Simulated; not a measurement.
# BFH4Si2: inputs that go wrong

Aim: try 3 inputs for BFH4Si2 as typed, read how each ends, and find what has to change.

The runs use an electronic-structure code, Gaussian basis; the settings change from run to run.

### Step 1. The relaxed structure

An earlier PBE0-D4 in a triple-zeta def2 set relaxation fixed the geometry.

SMILES `FB1[SiH2][SiH2]1`, 8 atoms, charge 0, spin multiplicity 1.

Atoms are counted from 1 here; the program's logs count them from 0.

Bond lengths: F1–B2 1.317 Å, B2–Si3 1.972 Å, B2–Si4 1.972 Å, Si3–Si4 2.425 Å, Si3–H5 1.484 Å, Si3–H6 1.487 Å, Si4–H7 1.484 Å, Si4–H8 1.487 Å. Angles: F1–B2–Si3 134.9°, F1–B2–Si4 134.8°, Si3–B2–Si4 75.9°, B2–Si3–Si4 52.1°, B2–Si3–H5 117.9°, B2–Si3–H6 126.7°, Si4–Si3–H5 98.4°, Si4–Si3–H6 135.4°, H5–Si3–H6 112.4°, B2–Si4–Si3 52.1°, B2–Si4–H7 118.0°, B2–Si4–H8 126.6°, Si3–Si4–H7 98.4°, Si3–Si4–H8 135.4°, H7–Si4–H8 112.4°.

### Step 2. Input 1

File in.yaml:

```yaml
crystal:
  periodic: [false, false, false]
  atoms:
    - {symbol: F, position_ang: [1.492242, -0.519765, 1.966268]}
    - {symbol: B, position_ang: [0.976945, -0.263102, 0.781873]}
    - {symbol: Si, position_ang: [-0.037142, 1.237143, 0.000780]}
    - {symbol: Si, position_ang: [-0.363980, -1.137144, -0.370643]}
    - {symbol: H, position_ang: [0.273508, 1.633493, -1.394972]}
    - {symbol: H, position_ang: [-0.762006, 2.302058, 0.743609]}
    - {symbol: H, position_ang: [-0.114504, -1.164708, -1.833050]}
    - {symbol: H, position_ang: [1.792242, -0.469765, 2.016268]}
basis:
  gaussian: {orbitals: STO-3G}
magnetization: {spin_polarized: true, initial_magnetization: 0}
hamiltonian: {xc: {name: B2PLYP}}
output: {forces: true}
```

On the command line:

```bash
$ dft run in.yaml --threads 2 --pin off --events-out ev --progress --plain --max-ram 4352MiB
```

Output (excerpt; [...] marks lines left out):

```text
Functional definition: B2PLYP
  name "B2PLYP"
  cite "Grimme, J. Chem. Phys. 124, 034108 (2006) doi:10.1063/1.2148954"
  cite "Becke, Phys. Rev. A 38, 3098 (1988) doi:10.1103/PhysRevA.38.3098"
  cite "Lee, Yang & Parr, Phys. Rev. B 37, 785 (1988) doi:10.1103/PhysRevB.37.785"
[...]
383 factors; integrals over basis functions are off by at most 4.6e-5 eV
[...]
mean field -18852.85619124 eV, -692.8296861032 hartree, gradient 2.4e-6 eV, S^2 0.601938; 5 other end points of the search recorded, 0 dependent functions left out
12 core orbitals not correlated: weight in the atoms' cores, before any rotation towards them, 0.999 or more for the frozen orbitals, at most 0.000 for the correlated occupied ones
reference -18852.85630135 eV, -692.8296901495 hartree; 11, 11 occupied and 9, 9 virtual orbitals, 383 factors
second order -4.40895520 eV of doubles, -0.00000000 eV of singles
[...]
Total energy: -18854.04671925 eV, -692.8734372006 hartree
Atom 0 at     1.492242    -0.519765     1.966268 Å, force  -839.326869  -141.397997  -134.385262 eV/Å
Atom 1 at     0.976945    -0.263102     0.781873 Å, force    -5.287467     2.671273   -10.622220 eV/Å
Atom 2 at    -0.037142     1.237143     0.000780 Å, force     0.268224    -1.778967    -0.127222 eV/Å
Atom 3 at    -0.363980    -1.137144    -0.370643 Å, force     0.548051     0.590817     1.760272 eV/Å
Atom 4 at     0.273508     1.633493    -1.394972 Å, force     0.500671     0.448276     1.312554 eV/Å
Atom 5 at    -0.762006     2.302058     0.743609 Å, force     0.319022    -0.784453    -0.587810 eV/Å
Atom 6 at    -0.114504    -1.164708    -1.833050 Å, force     0.204329     0.411103     0.617315 eV/Å
Atom 7 at     1.792242    -0.469765     2.016268 Å, force   842.774039   139.839948   142.032372 eV/Å
Dipole moment:     0.753051    -0.076980     0.918041 e Å
```

It took 5.5 s on 2 threads of Arm Neoverse V1, shared host.

What is wrong: It ended without an error, which proves nothing about the input. One atom was put on top of another. The shortest distance is 0.31 Å (F1–H8), against 1.32 Å in the relaxed molecule. Its energy is no property of the relaxed molecule. Fix: restore the atom's position.

### Step 3. Input 2

File in.yaml:

```yaml
crystal:
  periodic: [false, false, false]
  atoms:
    - {symbol: F, position_ang: [1.581902, -0.589006, 2.053234]}
    - {symbol: B, position_ang: [1.139012, -0.256692, 0.933950]}
    - {symbol: Si, position_ang: [0.100102, 1.331727, -0.026574]}
    - {symbol: Si, position_ang: [-0.374677, -1.057166, -0.224483]}
    - {symbol: H, position_ang: [0.322453, 1.534046, -1.449167]}
    - {symbol: H, position_ang: [-0.758552, 2.296362, 0.830475]}
    - {symbol: H, position_ang: [-0.008502, -1.035908, -1.843480]}
    - {symbol: H, position_ang: [-1.152974, -2.219650, 0.051938]}
basis:
  gaussian: {orbitals: cc-pVDZ}
total_charge: 1
magnetization: {spin_polarized: true, initial_magnetization: 1}
hamiltonian: {xc: {name: r2SCAN0}, dispersion: d3bj}
accuracy: high
relax: {f_tol: 0.0001, max_steps: 1}
```

The command is unchanged.

Output:

```text
Warning: the engine holds no damping parameters fitted to this dispersion correction and functional, so the run takes those fitted to r2scan0 beside the three-body term, which d3bj leaves out (hamiltonian.dispersion, under Limitations)
Functional definition: r2SCAN0
  name "r2SCAN0"
  cite "Bursch, Neugebauer, Ehlert & Grimme, J. Chem. Phys. 156, 134105 (2022) doi:10.1063/5.0086040"
  cite "Furness, Kaplan, Ning, Perdew & Sun, J. Phys. Chem. Lett. 11, 8208 (2020) doi:10.1021/acs.jpclett.0c02405"
  cite "Furness, Kaplan, Ning, Perdew & Sun, J. Phys. Chem. Lett. 11, 9248 (2020) doi:10.1021/acs.jpclett.0c03077"
  parent r2scan
  parameter a = 0.25
  parameter k0 = 0.174
  parameter k1 = 0.065
  parameter a1 = 4.9479
  exchange = (1 - a)*r2scan_x(k0 = k0, k1 = k1, a1 = a1) + a*exact_x
  correlation = r2scan_c
2028 factors; integrals over basis functions are off by at most 2.2e-9 eV
mean field evaluation 1: about -19194.5318 eV, gradient 3.7e1 eV
mean field evaluation 2: about -19180.7712 eV, gradient 7.2e1 eV
mean field evaluation 4: about -19199.6062 eV, gradient 4.1e0 eV
mean field evaluation 8: about -19199.8408 eV, gradient 2.5e-1 eV
mean field evaluation 16: about -19199.8494 eV, gradient 9.3e-3 eV
mean field evaluation 32: about -19199.8494 eV, gradient 2.4e-6 eV
mean field -19199.84943480 eV, -705.5814526035 hartree, gradient 6.2e-8 eV, S^2 0.758724; 2 other end points of the search recorded, 0 dependent functions left out
the calculation of the forces begins
reference -19199.84943683 eV, -705.5814526783 hartree; 23, 22 occupied and 61, 62 virtual orbitals, 2028 factors
relax step   1: F+E_penalty+E_count = -19199.90563229 eV  Δ(F+E_penalty+E_count) = +0.000e0 eV  max|allowed force component| = 3.519e0 eV/Å  Δτ_max = 0.0000 Å  (70 SCF iters, accepted)
Error: geometry relaxation did not converge after 1 steps: max|allowed force component| = 3.52e0 eV/Å (threshold 1.0e-4). Raise `relax.max_steps` over both its present limit and 1, loosen `relax.f_tol`, or start from a geometry closer to equilibrium. Where this run's directory can be resumed (`checkpoint.write`), a resume goes on for up to `relax.max_steps` more
```

It took 31 s on 2 threads of Arm Neoverse V1, shared host; peak memory 0.58 GiB.

What is wrong: The run did not converge. The relaxation is allowed too few steps for its threshold. The start was also shaken off the relaxed geometry, so there is far to go. It also asks for charge 1 and multiplicity 2, another species or state than the molecule above. Fix: raise relax.max_steps, and set charge and spin to those of the species named.

### Step 4. Input 3

File in.yaml:

```yaml
crystal:
  periodic: [false, false, false]
  atoms:
    - {symbol: F, position_ang: [1.430908, -0.459762, 1.956956]}
    - {symbol: B, position_ang: [0.950496, -0.271809, 0.792388]}
    - {symbol: Si, position_ang: [-0.042067, 1.282867, 0.007215]}
    - {symbol: Si, position_ang: [-0.338376, -1.129312, -0.354050]}
    - {symbol: H, position_ang: [0.313248, 1.624451, -1.430675]}
    - {symbol: H, position_ang: [-0.778580, 2.345261, 0.752097]}
    - {symbol: H, position_ang: [-0.120738, -1.145925, -1.847661]}
    - {symbol: H, position_ang: [-1.329358, -2.185189, 0.095151]}
basis:
  gaussian: {orbitals: "6-31G*", final_grid: {core_spheres: 8, valence_spheres: 7, degree: 23}}
hamiltonian: {xc: {name: B3LYP5}}
scf: {max_iter: 3}
```

Same command.

Output:

```text
Error: invalid value for `basis.gaussian`: such a run doesn't read scf.max_iter; remove what it names
```

Wall time 0.05 s (2 threads of Arm Neoverse V1, shared host).

What is wrong: The program refused the input. The input holds a key that doesn't belong there. Its coordinates are also moved off the relaxed structure. 

### Step 5. Summary

```
input            level          ended                                                      cause    time
    1    B2PLYP/STO-3G      converged                         one atom was put on top of another   5.5 s
    2  r2SCAN0/cc-pVDZ  not converged  the relaxation is allowed too few steps for its threshold    31 s
    3    B3LYP5/6-31G*        refused            the input holds a key that doesn't belong there  0.05 s
```

1 converged, 1 not converged, 1 refused. A refusal costs next to no computing time. The dangerous case is the input that converges on a wrong geometry, charge, spin, basis or grid: often only a look at the input shows it.
